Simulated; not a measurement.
HfWC2 under changes of volume

One of the cells (11.386 Å³/atom); the others are scaled copies at fixed shape and fractional positions:

```
W Hf C
1.0
     1.58808    0.91688    5.21307
    -1.58808    0.91688    5.21307
     0.00000   -1.83376    5.21307
W Hf C
1 1 2
Direct
  0.50000 0.50000 0.50000
  0.00000 0.00000 0.00000
  0.75425 0.75425 0.75425
  0.24575 0.24575 0.24575
```

The cell comes from a database or a generator and needn't be the stable form of this composition.

- Program: an electronic-structure code
- Functional: PBEsol
- Potentials or basis: all-electron LAPW, scalar-relativistic
- Basis error allowed: 0.001 eV/atom
- k mesh: 10 × 10 × 10
- Occupations: fermi-dirac, width 0.05 eV
- Spin: no spin polarisation

```tsv
volume (Å³/atom)	energy over the lowest point (meV/atom)	pressure (GPa)	largest force (eV/Å)
10.703	?	?	?
10.930	1.12	4.2	0.006
11.158	0.00	-2.5	0.030
11.386	7.89	-8.5	0.062
11.614	23.88	-13.9	0.092
11.841	47.17	-18.8	0.118
12.069	77.00	-23.1	0.142
```

Problem. What does the run at 10.703 Å³/atom give?

Solution. Energy over the lowest point 12.27 meV/atom; pressure 11.6 GPa; largest force 0.045 eV/Å.

Worked out: A Birch-Murnaghan fit of order 3 (a polynomial in V^(-2/3)) to the other rows has its minimum at 11.07 Å³/atom with B0 = V·E''(V) = 321 GPa and B' = 4.2 at fixed shape and positions, which overstates the stiffness. It gives 12.25 meV/atom at 10.703 Å³/atom, against the run's 12.27, and -dE/dV = 11.6 GPa, against 11.6.

Energies are extrapolated to zero smearing.

Cost: 7 timed runs behind this (PBEsol single point; inputs of 4 atoms) needed 91 s to 1.8 min of wall time each (median 1.7 min), on 2 threads of AMD EPYC 7R43 (Zen 3). Launch command: `dft run input.yaml --threads 2 --pin off --max-ram 8192MiB --backend cpu --events-out ev --progress --plain --runs-dir out`. The hosts were shared, so the times are rough. The program was a development build.
